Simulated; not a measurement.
**MnCuO2 (C2/m): one cell under locks on the spin**

Computed with an electronic-structure code (DFT PBE+U (U = 4 eV, J = 0.7 eV on Cu d, Mn d), plane waves, PAW, unless a step's input says otherwise).


### Step 1. The starting structure

The structure is monoclinic, space group C2/m (No. 12). The conventional cell has a = 5.530 Å, b = 2.884 Å, c = 5.898 Å, α = 90.00°, β = 104.60°, γ = 90.00°. Mn (site symmetry 2/m) is surrounded by 6 O at 1.79 to 2.24 Å. Around Cu (site symmetry 2/m) lie 2 O at 2.04 Å. O (site symmetry m) has 3 Mn at 1.79 to 2.24 Å and 1 Cu at 2.04 Å as nearest neighbours.

Coordinates:

```cif
data_structure
_symmetry_space_group_name_H-M 'C2/m'
_symmetry_Int_Tables_number 12
_cell_length_a 5.5300
_cell_length_b 2.8840
_cell_length_c 5.8980
_cell_angle_alpha 90.000
_cell_angle_beta 104.600
_cell_angle_gamma 90.000
_cell_volume 91.03
loop_
_atom_site_label
_atom_site_type_symbol
_atom_site_symmetry_multiplicity
_atom_site_Wyckoff_symbol
_atom_site_fract_x
_atom_site_fract_y
_atom_site_fract_z
_atom_site_occupancy
Mn1 Mn 2 a 0.00000 0.00000 0.00000 1
Cu1 Cu 2 d 0.00000 0.50000 0.50000 1
O1 O 4 i 0.41600 0.00000 0.14300 1
```

The runs: ferromagnetic start, free, symmetry kept, no search; ferromagnetic start, free, natural orbitals of the symmetric run filled by rank; antiferromagnetic directions held; site moments held at 0.6 of a nominal size; ferromagnetic start, free, default search.

### Step 2. Ferromagnetic start, free, symmetry kept, no search

File input.yaml:

```yaml
crystal:
  lattice:
    - [2.76500025, -1.44200013, 0.0]
    - [1.27829012, 1.44200013, 5.70755052]
    - [-2.97342026, 0.0, 11.41510104]
  atoms:
    - { symbol: Mn, position: [0.0, 0.0, 0.0], spin: 5.0 }
    - { symbol: Cu, position: [0.5, 0.5, 0.0], spin: 1.0 }
    - { symbol: O, position: [0.416, 0.416, 0.8635] }
    - { symbol: O, position: [0.584, 0.584, 0.1365] }
    - { symbol: Mn, position: [0.0, 0.0, 0.5], spin: 5.0 }
    - { symbol: Cu, position: [0.5, 0.5, 0.5], spin: 1.0 }
    - { symbol: O, position: [0.416, 0.416, 0.3635] }
    - { symbol: O, position: [0.584, 0.584, 0.6365] }
basis:
  ecutwfc: 420
  ecutrho_ratio: 4
kpoints:
  mp_grid: { grid: [7, 7, 4] }
hamiltonian:
  xc: pbe
  hubbard:
    sites:
      - { site: 0, l: d, u: 4.0, j: 0.7 }
      - { site: 1, l: d, u: 4.0, j: 0.7 }
      - { site: 4, l: d, u: 4.0, j: 0.7 }
      - { site: 5, l: d, u: 4.0, j: 0.7 }
scf:
  occupations: { method: gaussian, width: 0.05 }
  lower_state_search: "off"
  max_iter: 150
output:
  forces: true
  stress: true
  eigenvalues: true
  populations: true
  hubbard:
    sites:
      - { site: 0, l: d }
      - { site: 1, l: d }
      - { site: 4, l: d }
      - { site: 5, l: d }
magnetization:
  spin_polarized: true
```

Command:

```sh
dft run input.yaml --threads 4 --pin off --max-ram 6144MiB --backend cpu --events-out ev --progress --plain --runs-dir out
```

**Question.** How long does this run take on 4 threads of Arm Neoverse V2, shared host, and how much memory does it need?

About 30 s, with a peak of 1.2 GiB.
